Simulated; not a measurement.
NiS2 (Vaesite): the effect of starting spin order

The system is NiS2 (Vaesite).

```xyz
12
Lattice="5.6873 0.0000 0.0000 0.0000 5.6873 0.0000 0.0000 0.0000 5.6873" Properties=species:S:1:pos:R:3 pbc="T T T"
Ni    0.0000    2.8436    2.8436
Ni    2.8436    2.8436    0.0000
Ni    2.8436    0.0000    2.8436
Ni    0.0000    0.0000    0.0000
S     2.2493    0.5943    5.0930
S     0.5943    5.0930    2.2493
S     5.0930    2.2493    0.5943
S     3.4380    3.4380    3.4380
S     3.4380    5.0930    0.5943
S     5.0930    0.5943    3.4380
S     0.5943    3.4380    5.0930
S     2.2493    2.2493    2.2493
```

Alike in all runs:

* Program: an electronic-structure code
* Task: single point
* Functional: PBEsol
* Potentials or basis: built-in PAW
* Cutoff: 420 eV (not typed: the program's choice for these potentials)
* k mesh: 5 × 5 × 5
* Occupations: fermi-dirac, width 0.05 eV

```tsv
starting spin order	spin	starting moments	energy over the lowest run (meV/atom)	pressure (GPa)	final net moment (μB)	final largest site moment (μB)
spin off	no spin polarisation	-	?	?	?	?
fm	collinear spin, ferromagnetic start	[1.0, 1.0, 1.0, 1.0, 0.0, 0.0, 0.0, 0.0, 0.0, 0.0, 0.0, 0.0] μB	0.0	-7.9	0.37	0.59
ferromagnetic start, larger moments	collinear spin, ferromagnetic start	[2.5, 2.5, 2.5, 2.5, 0.0, 0.0, 0.0, 0.0, 0.0, 0.0, 0.0, 0.0] μB	0.0	-7.9	-0.37	0.59
```

What does the run with starting spin order spin off give?

Energy over the lowest run 1.3 meV/atom; pressure -8.2 GPa; final net moment 0.00 μB; final largest site moment 0.00 μB.

Caveats: the PAW data sets come from PBE, with cores solved anew for the run's functional, which leaves a small shift of forces and pressure; the starting moments weren't kept (some runs).

Cost: 3 timed runs behind this (PBEsol single point; inputs of 12 atoms) took 3.2 s to 1.8 min of wall time each, on 4 threads of Arm Neoverse V2. Launch command: `dft run input.yaml --threads 4 --pin off --max-ram 11264MiB --backend cpu --events-out ev --progress --plain --runs-dir out`. The hosts were shared, so the times are rough. The program was a development build.
